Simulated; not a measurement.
# SnSb: response to strain

SnSb is deformed so: equal xy, yz and zx engineering shear strains of -2 %. What stress and forces result, by LAPW, PAW and all-electron datasets made for the crystal?

Method: DFT LDA, scalar-relativistic.

### 1 The starting structure

The structure is trigonal, space group R-3m (No. 166). The conventional cell has a = 4.307 Å, b = 4.307 Å, c = 10.721 Å, α = 90.00°, β = 90.00°, γ = 120.00°. Around Sn (site symmetry -3m) lie 6 Sb at 3.06 Å. Sb (site symmetry -3m) is surrounded by 6 Sn at 3.06 Å.

Coordinates:

```cif
data_structure
_symmetry_space_group_name_H-M 'R-3m:H'
_symmetry_Int_Tables_number 166
_cell_length_a 4.3068
_cell_length_b 4.3068
_cell_length_c 10.7212
_cell_angle_alpha 90.000
_cell_angle_beta 90.000
_cell_angle_gamma 120.000
_cell_volume 172.22
loop_
_atom_site_label
_atom_site_type_symbol
_atom_site_symmetry_multiplicity
_atom_site_Wyckoff_symbol
_atom_site_fract_x
_atom_site_fract_y
_atom_site_fract_z
_atom_site_occupancy
Sn1 Sn 3 a 0.00000 0.00000 0.00000 1
Sb1 Sb 3 b 0.33333 0.66667 0.16667 1
```

The file gives the conventional cell by its symmetry; the runs use the cell typed in the input.

Atoms are numbered in the order of the input: Sn1, Sb2.

### 2 After the deformation

Space group R-3m before, P-1 after.

### 3 LAPW, all electrons

The input, input.yaml:

```yaml
crystal:
  lattice:
    - [2.1052437121, 1.1860024965, 3.5397807021]
    - [-2.2015841459, 1.2290707751, 3.5828489807]
    - [-0.0108719936, -2.5222856989, 3.5986130647]
  atoms:
    - { symbol: Sn, position: [0.0, 0.0, 0.0] }
    - { symbol: Sb, position: [0.5, 0.5, 0.5] }
kpoints:
  mp_grid: { grid: [12, 12, 12] }
  band_path:
    path:
      - [0.0, 0.0, 0.0]
      - [0.0, 0.0, -0.5]
      - [0.5, 0.5, 0.5]
      - [0.0, 0.0, 0.0]
      - [0.0, -0.5, 0.0]
      - [0.5, 0.0, 0.0]
      - [0.0, 0.0, 0.0]
      - [0.5, 0.0, 0.5]
      - [0.0, -0.5, -0.5]
    npoints: 5
scf:
  occupations: { method: fermi_dirac, width: 0.05 }
hamiltonian:
  xc: lda
  pseudopotentials: { kind: all_electron, lapw: { basis_error: 0.0005 } }
output:
  forces: true
  stress: true
  eigenvalues: true
```

Command:

```sh
> dft run input.yaml --threads 1 --pin off --max-ram 3072MiB --backend cpu --events-out ev --progress --plain --runs-dir out
```

What it wrote, shortened:

```text
LAPW: plane waves up to 7.689 Å⁻¹, error target 5.0e-4 eV per atom; small_component_spin mean_spin; Sn in spheres of 1.522 Å, 22 of its electrons in bands, Dirac shells []; Sb in spheres of 1.511 Å, 23 of its electrons in bands, Dirac shells []
[...]
Pseudopotentials: kind: all_electron
Pseudopotential: Sn, LAPW, valence charge 22, Koelling and Harmon's equation, gaussian nucleus
Pseudopotential: Sb, LAPW, valence charge 23, Koelling and Harmon's equation, gaussian nucleus
Functional definition: SPW92
[...]
Crystal: 2 atoms, lattice volume = 57.390 Å³
Basis set: ecut = 225.26545239466927 eV, 439 PW (Γ), exchange–correlation at level 2
Bands: 27, of which v1, the nominal top of the filled ones, is band 23 counted from 1 (22 counted from 0)
Symmetry: 2 space group operations
Space group: P-1 (ITA 2), of the structure as read, at distance tolerance 3.9e-5 Å
k-points: 868 of 1728
[...]
SCF iter   1: F=—  HF=-344164.677255 eV  |F-HF|=—  |Δ(HF+E_count)|=         —  Δρ=1.07e-2  dr2=7.66e-2  ethr=1.69e-4  ⟨swp⟩=3.0  Hψ=155847  notcnv=0
[...]
SCF iter   9: F=-344164.644958 eV  HF=-344164.644958 eV  |F-HF|=7.28e-9  |Δ(HF+E_count)|=   7.50e-8  Δρ=6.65e-6  dr2=4.15e-8  ethr=8.37e-10  ⟨swp⟩=2.0  Hψ=69943  notcnv=0
[...]
NSCF: frozen V_eff on 41 k-points
SCF converged after 9 iterations
Free energy (F): -344164.644958 eV
[...]
E sigma→0 (E₀):  -344164.640692 eV
Entropy (-TS):   -0.008532 eV (-4.266 meV/atom)
Fermi energy:    12.585565 eV
[...]
--- Forces (eV/Å), atoms counted from 1 ---
  atom   1  Sn     0.00000000     0.00000000     0.00000000
  atom   2  Sb     0.00000000     0.00000000     0.00000000
[...]
--- Stress (GPa, compression-positive) ---
       -2.560447       0.126480       0.408160
        0.126480      -1.798821       0.767879
        0.408160       0.767879      -2.609049
  P = ⅓ Tr σ = -2.3228 GPa (-23.228 kbar)
--- Band table (eV; the first three rows and the last of 868) ---
[...]
```

Run time: 4.8 min. Hardware: 1 thread of Arm Neoverse V1, shared host; peak memory 2.9 GiB.

This run gives: pressure -2.32 GPa; no gap.

### 4 Frozen-core PAW

The input, input.yaml:

```yaml
crystal:
  lattice:
    - [2.1052437121, 1.1860024965, 3.5397807021]
    - [-2.2015841459, 1.2290707751, 3.5828489807]
    - [-0.0108719936, -2.5222856989, 3.5986130647]
  atoms:
    - { symbol: Sn, position: [0.0, 0.0, 0.0] }
    - { symbol: Sb, position: [0.5, 0.5, 0.5] }
kpoints:
  mp_grid: { grid: [12, 12, 12] }
scf:
  occupations: { method: fermi_dirac, width: 0.05 }
hamiltonian:
  xc: lda
  pseudopotentials: { kind: paw }
output:
  forces: true
  stress: true
  eigenvalues: true
  efg: { contact_densities: true }
```

Command:

```sh
> dft run input.yaml --threads 1 --pin off --max-ram 3072MiB --backend cpu --events-out ev --progress --plain --runs-dir out
```

What it wrote, shortened:

```text
Sn, Sb: output.efg is read without spin–orbit coupling, which moves field gradients at and beside such atoms by some per cent and up to a factor of two; PAW files take it under magnetization.noncollinear and magnetization.spin_orbit
[...]
Pseudopotentials: kind: paw
Pseudopotential: Sn, paw, valence charge 14, recommended cutoff 420 eV (normal)
Pseudopotential: Sb, paw, valence charge 15, recommended cutoff 420 eV (normal)
Functional definition: SPW92
[...]
Crystal: 2 atoms, lattice volume = 57.390 Å³
Basis set: ecut = 420 eV, 1129 PW (Γ)
Bands: 19, of which v1, the nominal top of the filled ones, is band 15 counted from 1 (14 counted from 0)
Symmetry: 2 space group operations
Space group: P-1 (ITA 2), of the structure as read, at distance tolerance 3.9e-5 Å
k-points: 868 of 1728
[...]
  atom   1  Sn     0.00000000     0.00000000     0.00000000
  atom   2  Sb     0.00000000     0.00000000     0.00000000
[...]
--- Stress (GPa, compression-positive) ---
       -2.582741       0.126696       0.408083
        0.126696      -1.821064       0.767790
        0.408083       0.767790      -2.631299
  P = ⅓ Tr σ = -2.3450 GPa (-23.450 kbar)
--- PAW observables at the nuclei: V_zz in 10²¹ V/m², potentials from the cell's mean, atoms counted from 1 ---
  atom   1  Sn V_zz =    -1.238721   η = 0.5723   by run symmetry: allowed
            electrostatic potential = -8173.380645 V   contact ρ = 1231489.953725 e/Å³
  atom   2  Sb V_zz =    -1.185369   η = 0.7240   by run symmetry: allowed
            electrostatic potential = -8410.179988 V   contact ρ = 1344764.362961 e/Å³
--- Band table (eV; the first three rows and the last of 868) ---
  k-point 0: bands = ["-18.8954", "-18.8856", "-18.8795", "-18.8767", "-18.8714", "-11.5409", "-11.5388", "-11.5279", "-11.5275", "-11.5259", "-1.9963", "7.1944", "8.7933", "8.9494", "9.2607", "14.0950", "14.2573", "14.6053", "15.1164"]
[...]
```

Run time: 47 s. Hardware: 1 thread of Arm Neoverse V1, shared host; peak memory 0.96 GiB.

In short: pressure -2.35 GPa; no gap; Vzz Sn1 -1.24 (η = 0.57), Sb2 -1.19 (η = 0.72) (10²¹ V/m²).

### 5 All-electron PAW on datasets made for the crystal

input.yaml: that of step 4 with these lines changed.

```diff
@@ -14,3 +14,3 @@
   xc: lda
-  pseudopotentials: { kind: paw }
+  pseudopotentials: { kind: all_electron, datasets: crystal }
 output:
```

Command:

```sh
> dft run input.yaml --threads 1 --pin off --max-ram 3072MiB --backend cpu --events-out ev --progress --plain --runs-dir out
```

What it wrote, shortened:

```text
[...]
Sn, Sb: output.efg is read without spin–orbit coupling, which moves field gradients at and beside such atoms by some per cent and up to a factor of two; PAW files take it under magnetization.noncollinear and magnetization.spin_orbit
[...]
Pseudopotentials: kind: all_electron
Pseudopotential: Sn, paw, valence charge 14, recommended cutoff 240 eV (normal), Koelling and Harmon's equation, gaussian nucleus
Pseudopotential: Sb, paw, valence charge 15, recommended cutoff 240 eV (normal), Koelling and Harmon's equation, gaussian nucleus
Functional definition: SPW92
[...]
Crystal: 2 atoms, lattice volume = 57.390 Å³
Basis set: ecut = 240 eV, 511 PW (Γ)
Bands: 19, of which v1, the nominal top of the filled ones, is band 15 counted from 1 (14 counted from 0)
Symmetry: 2 space group operations
Space group: P-1 (ITA 2), of the structure as read, at distance tolerance 3.9e-5 Å
[...]
  atom   1  Sn     0.00000000     0.00000000     0.00000000
  atom   2  Sb     0.00000000     0.00000000     0.00000000
[...]
--- Stress (GPa, compression-positive) ---
       -2.560804       0.126505       0.408190
        0.126505      -1.799113       0.767947
        0.408190       0.767947      -2.609397
  P = ⅓ Tr σ = -2.3231 GPa (-23.231 kbar)
--- PAW observables at the nuclei: V_zz in 10²¹ V/m², potentials from the cell's mean, atoms counted from 1 ---
  atom   1  Sn V_zz =    -1.264911   η = 0.5740   by run symmetry: allowed
            electrostatic potential = -8169.360880 V   contact ρ = 1231372.504817 e/Å³
  atom   2  Sb V_zz =    -1.177268   η = 0.7210   by run symmetry: allowed
            electrostatic potential = -8406.083614 V   contact ρ = 1344616.640428 e/Å³
--- Band table (eV; the first three rows and the last of 868) ---
  k-point 0: bands = ["-16.0885", "-16.0794", "-16.0722", "-16.0697", "-16.0648", "-8.7412", "-8.7388", "-8.7276", "-8.7272", "-8.7255", "0.7893", "9.9826", "11.5781", "11.7341", "12.0453", "16.8786", "17.0408"]
[...]
```

Wall time 2 min (1 thread of Arm Neoverse V1, shared host); peak memory 1.9 GiB.

Result: pressure -2.32 GPa; no gap; Vzz Sn1 -1.26 (η = 0.57), Sb2 -1.18 (η = 0.72) (10²¹ V/m²).

### 6 Side by side

Stress (GPa, compression positive):

```csv
method,xx,yy,zz,yz,xz,xy
LAPW,-2.56,-1.80,-2.61,0.77,0.41,0.13
PAW,-2.58,-1.82,-2.63,0.77,0.41,0.13
crystal datasets,-2.56,-1.80,-2.61,0.77,0.41,0.13
```

| method | pressure (GPa) | Vzz Sn1 (10²¹ V/m²) | Vzz Sb2 (10²¹ V/m²) | SCF cycles, all passes |
| --- | --- | --- | --- | --- |
| LAPW | -2.32 | – | – | 9 |
| PAW | -2.35 | -1.24 | -1.19 | 6 |
| crystal datasets | -2.32 | -1.26 | -1.18 | 9 |

### 7 Outcome

| quantity | value |
| --- | --- |
| pressure | LAPW -2.32, PAW -2.35, crystal datasets -2.32 GPa |
| largest shear or deviatoric stress (LAPW) | 0.77 GPa |

**Reading.** The largest part of the stress beyond the pressure is 0.77 GPa in size, in the yz component; the atoms are carried along and not relaxed. No run of the undeformed cell stands beside it, so the pressure holds what the given cell had before the change. PAW: stress within 0.02 GPa of LAPW. Crystal datasets: stress within 0.01 GPa of LAPW. Spin-orbit coupling is left out, though the cell holds Sb; in elements this heavy it can shift bands and gaps by tenths of an eV.
